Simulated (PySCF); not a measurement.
**CH6N2OSi (SMILES N[SiH2]NC=O) at TPSSh/cc-pVDZ**

Aim: the vertical ionisation energy of CH6N2OSi at TPSSh/cc-pVDZ, from 2 runs. Input form: a Python script.

Program for the calculation: PySCF 2.14.0.

## 1. The molecule

CH6N2OSi has 11 atoms, charge 0, and is taken as a singlet. SMILES: `N[SiH2]NC=O`. Geometry: relaxed at GFN2-xTB. This is one conformer, not always the lowest.

Bond lengths: N1–Si2 1.712 Å, Si2–N3 1.776 Å, N3–C4 1.340 Å, C4–O5 1.208 Å, N1–H6 1.008 Å, N1–H7 1.010 Å, Si2–H8 1.460 Å, Si2–H9 1.457 Å, N3–H10 1.006 Å, C4–H11 1.108 Å. Some angles: N1–Si2–N3 115.5°, Si2–N3–C4 119.1°, N3–C4–O5 123.5°, N1–Si2–H8 108.5°, N1–Si2–H9 107.6°, N3–Si2–H8 101.8°, N3–Si2–H9 106.8°, Si2–N1–H6 120.2°, Si2–N1–H7 116.5°, Si2–N3–H10 123.4°.

## 2. The energy at TPSSh/cc-pVDZ

The input, calc.py:

```python
from pyscf import gto, dft

molecule = gto.M(
    atom=[
    ('N', (-1.686750, 0.311930, 0.662140)),
    ('Si', (-0.059650, -0.036840, 1.065550)),
    ('N', (0.968180, -0.557680, -0.286540)),
    ('C', (0.964340, 0.156740, -1.420360)),
    ('O', (0.283530, 1.140370, -1.585160)),
    ('H', (-2.341180, -0.438170, 0.503130)),
    ('H', (-1.835880, 1.046740, -0.014090)),
    ('H', (-0.037400, -1.214300, 1.928670)),
    ('H', (0.533150, 1.181220, 1.600960)),
    ('H', (1.578300, -1.356310, -0.242180)),
    ('H', (1.633370, -0.233690, -2.212120)),
],
    spin=0,
    charge=0,
    max_memory=1860,
    verbose=4,
    basis='cc-pvdz',
)

myscf = dft.RKS(molecule, xc='tpssh')
myscf.conv_tol = 1e-10
myscf.grids.level = 5
myscf.kernel()
if not myscf.converged:
    myscf = myscf.newton().run(myscf.mo_coeff, myscf.mo_occ)

etot = myscf.e_tot
print('E(%s) = %.9f' % ('TPSSH', etot))
```

On the command line:

```console
OMP_NUM_THREADS=1 python calc.py
```

Standard output:

```text
PySCF version 2.14.0

[INPUT] num. atoms = 11
[INPUT] num. electrons = 48
[INPUT] charge = 0
[INPUT] spin (= nelec alpha-beta = 2S) = 0
[INPUT] symmetry False subgroup None
[INPUT] Mole.unit = angstrom
[INPUT] Symbol           X                Y                Z      unit          X                Y                Z       unit  Magmom
[INPUT]  1 N     -1.686750000000   0.311930000000   0.662140000000 AA   -3.187495540610   0.589462270036   1.251263256120 Bohr   0.0
[INPUT]  2 Si    -0.059650000000  -0.036840000000   1.065550000000 AA   -0.112722163330  -0.069617510429   2.013597672030 Bohr   0.0
[INPUT]  3 N      0.968180000000  -0.557680000000  -0.286540000000 AA    1.829595039281  -1.053862465147  -0.541482123733 Bohr   0.0
[INPUT]  4 C      0.964340000000   0.156740000000  -1.420360000000 AA    1.822338490963   0.296195672764  -2.684091398287 Bohr   0.0
[INPUT]  5 O      0.283530000000   1.140370000000  -1.585160000000 AA    0.535794048098   2.154986980670  -2.995518263616 Bohr   0.0
[INPUT]  6 H     -2.341180000000  -0.438170000000   0.503130000000 AA   -4.424189008309  -0.828021296001   0.950777905052 Bohr   0.0
[INPUT]  7 H     -1.835880000000   1.046740000000  -0.014090000000 AA   -3.469310397567   1.978051923627  -0.026626241095 Bohr   0.0
[INPUT]  8 H     -0.037400000000  -1.214300000000   1.928670000000 AA   -0.070675757059  -2.294694433059   3.644658084665 Bohr   0.0
[INPUT]  9 H      0.533150000000   1.181220000000   1.600960000000 AA    1.007507483312   2.232182292859   3.025375936384 Bohr   0.0
[INPUT] 10 H      1.578300000000  -1.356310000000  -0.242180000000 AA    2.982554742401  -2.563054440009  -0.457653872847 Bohr   0.0
[INPUT] 11 H      1.633370000000  -0.233690000000  -2.212120000000 AA    3.086621960081  -0.441610098050  -4.180300954673 Bohr   0.0

nuclear repulsion = 235.198108170128
number of shells = 43
number of NR pGTOs = 187
number of NR cGTOs = 104
basis = cc-pvdz
ecp = {}

******** <class 'pyscf.dft.rks.RKS'> ********
method = RKS
initial guess = minao
damping factor = 0
level_shift factor = 0
DIIS = <class 'pyscf.scf.diis.CDIIS'>
diis_start_cycle = 1
diis_space = 8
diis_damp = 0
SCF conv_tol = 1e-10
SCF conv_tol_grad = None
SCF max_cycles = 50
direct_scf = True
direct_scf_tol = 1e-13
XC library pyscf.dft.libxc version 7.0.0
    S. Lehtola, C. Steigemann, M. J.T. Oliveira, and M. A.L. Marques.,  SoftwareX 7, 1–5 (2018)
XC functionals = tpssh
radial grids:
    Treutler-Ahlrichs [JCP 102, 346 (1995); DOI:10.1063/1.469408] (M4) radial grids

becke partition: Becke, JCP 88, 2547 (1988); DOI:10.1063/1.454033
pruning grids: <function nwchem_prune>
grids dens level: 5
symmetrized grids: False
atomic radii adjust function: <function treutler_atomic_radii_adjust>
small_rho_cutoff = 0
Set gradient conv threshold to 1e-05
Initial guess from minao.
tot grids = 354976
init E= -516.544684251146
  HOMO = -0.321619740174271  LUMO = -0.0735498525215648  gap/eV = 6.75033
cycle= 1 E= -515.847008042545  delta_E= 0.698  |g|= 0.933  |ddm|= 2.94
  HOMO = -0.0545293895027346  LUMO = 0.0497407685534791  gap/eV = 2.83734
cycle= 2 E= -514.896416318575  delta_E= 0.951  |g|= 2.24  |ddm|= 3.16
  HOMO = -0.212900643117822  LUMO = 0.00627761921999248  gap/eV = 5.96414
cycle= 3 E= -515.991681152415  delta_E= -1.1  |g|= 0.38  |ddm|= 2.74
  HOMO = -0.229141308253539  LUMO = 0.00105292061310847  gap/eV = 6.26390
cycle= 4 E= -516.02001542315  delta_E= -0.0283  |g|= 0.147  |ddm|=  0.4
  HOMO = -0.226488042810129  LUMO = 0.00121375877115826  gap/eV = 6.19608
cycle= 5 E= -516.024479215239  delta_E= -0.00446  |g|= 0.0232  |ddm|= 0.111
  HOMO = -0.225645014357812  LUMO = 0.00352261922263075  gap/eV = 6.23597
cycle= 6 E= -516.024586012183  delta_E= -0.000107  |g|= 0.0101  |ddm|= 0.0216
  HOMO = -0.226417583548047  LUMO = 0.00320751875007419  gap/eV = 6.24842
cycle= 7 E= -516.024609755675  delta_E= -2.37e-05  |g|= 0.00246  |ddm|= 0.00913
  HOMO = -0.226501736602658  LUMO = 0.00301569580819017  gap/eV = 6.24549
cycle= 8 E= -516.024611035888  delta_E= -1.28e-06  |g|= 0.00067  |ddm|= 0.00254
  HOMO = -0.226477253344593  LUMO = 0.00307681608641142  gap/eV = 6.24648
cycle= 9 E= -516.02461113559  delta_E= -9.97e-08  |g|= 0.000132  |ddm|= 0.000633
  HOMO = -0.226490144538398  LUMO = 0.00305923210532155  gap/eV = 6.24636
cycle= 10 E= -516.024611139948  delta_E= -4.36e-09  |g|= 1.96e-05  |ddm|= 0.000147
  HOMO = -0.226489127149006  LUMO = 0.00306113074215242  gap/eV = 6.24638
cycle= 11 E= -516.024611140062  delta_E= -1.15e-10  |g|= 4.83e-06  |ddm|= 2.45e-05
  HOMO = -0.226489199239219  LUMO = 0.00306100158010114  gap/eV = 6.24638
cycle= 12 E= -516.024611140063  delta_E= -7.96e-13  |g|= 7.96e-07  |ddm|= 5.01e-06
  HOMO = -0.226489189761256  LUMO = 0.00306103483616837  gap/eV = 6.24638
Extra cycle  E= -516.02461114006  delta_E= 2.73e-12  |g|= 1.25e-06  |ddm|= 1.92e-06
converged SCF energy = -516.02461114006
E(TPSSH) = -516.024611140
```

Run time: 50 s. Hardware: 1 thread of Intel Xeon Platinum 8488C (Sapphire Rapids), shared host; peak memory 0.57 GiB.

## 3. The doublet cation at the same level

The input, calc.py:

```python
from pyscf import gto, dft

mol = gto.M(
    atom='''
N     -1.686750     0.311930     0.662140
Si    -0.059650    -0.036840     1.065550
N      0.968180    -0.557680    -0.286540
C      0.964340     0.156740    -1.420360
O      0.283530     1.140370    -1.585160
H     -2.341180    -0.438170     0.503130
H     -1.835880     1.046740    -0.014090
H     -0.037400    -1.214300     1.928670
H      0.533150     1.181220     1.600960
H      1.578300    -1.356310    -0.242180
H      1.633370    -0.233690    -2.212120
''',
    spin=1,
    verbose=4,
    max_memory=1860,
    basis='cc-pvdz',
    charge=1,
)

ks = dft.UKS(mol)
ks.xc = 'tpssh'
ks.grids.level = 5
ks.conv_tol = 1e-10
ks.kernel()
if not ks.converged:
    ks = ks.newton().run(ks.mo_coeff, ks.mo_occ)

e_tot = ks.e_tot
print('E = %.10f Eh' % e_tot)
```

On the command line:

```console
OMP_NUM_THREADS=1 python calc.py
```

Standard output:

```text
PySCF version 2.14.0

[... 132 lines left out ...]
converged SCF energy = -515.698853998642  <S^2> = 0.75844575  2S+1 = 2.008428
E = -515.6988539986 Eh
```

It took 2.2 min on 1 thread of Intel Xeon Platinum 8488C (Sapphire Rapids), shared host; peak memory 0.62 GiB.

## 4. Outcome

Level: TPSSh/cc-pVDZ.

```
                                          quantity          value
                    singlet CH6N2OSi: total energy  -516.02461 Eh
                   singlet CH6N2OSi: dipole moment         2.91 D
                     singlet CH6N2OSi: HOMO energy       -6.16 eV
                     singlet CH6N2OSi: LUMO energy        0.08 eV
                   singlet CH6N2OSi: HOMO–LUMO gap        6.25 eV
                      doublet cation: total energy  -515.69885 Eh
doublet cation: HOMO energy (highest over α and β)      -12.83 eV
 doublet cation: LUMO energy (lowest over α and β)      -11.56 eV
                              doublet cation: ⟨S²⟩          0.758
vertical ionisation energy (to the doublet cation)       8.864 eV
```

In words: The vertical ionisation energy comes to 8.86 eV (855 kJ/mol). −ε(HOMO) before ionisation, 6.16 eV, is 2.70 eV below this ionisation energy.
